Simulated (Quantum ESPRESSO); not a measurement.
**TiCo: equation of state with LDA**

TiCo:

```xyz
2
Lattice="2.9861 0.0000 0.0000 0.0000 2.9861 0.0000 0.0000 0.0000 2.9861" Properties=species:S:1:pos:R:3 pbc="T T T"
Co    1.4931    1.4931    1.4931
Ti    0.0000    0.0000    0.0000
```

The cell comes from a database or a generator and needn't be the stable form of this composition.

```yaml
Program: Quantum ESPRESSO 7.5
Task: equation of state
Functional: LDA
Potentials_or_basis: GBRV 1.5 LDA
Cutoff: 762 eV
Density_cutoff: 6095 eV
k_mesh: 9 × 9 × 9
Occupations: fermi-dirac, width 0.05 eV
Spin: collinear spin, ferromagnetic start
Starting_moments: "[2.0, 1.0] μB"
```

```json
{
  "Equilibrium volume": "12.28 Å³/atom (rough: see the caveat)",
  "Bulk modulus": "193 GPa (rough)"
}
```

Energy against volume, from the lowest point:
```csv
volume (Å³/atom),energy (meV/atom)
12.515,0.00
12.781,11.34
13.047,23.64
13.313,45.56
13.580,72.24
13.846,103.17
14.112,137.77
```

All runs of the series together: 5.7 min on 2 threads of Arm Neoverse V2 (shared host).

Caveat: the fit is doubtful: noisy points or a state that changes with volume; the minimum lies near or beyond the end of the volumes run.
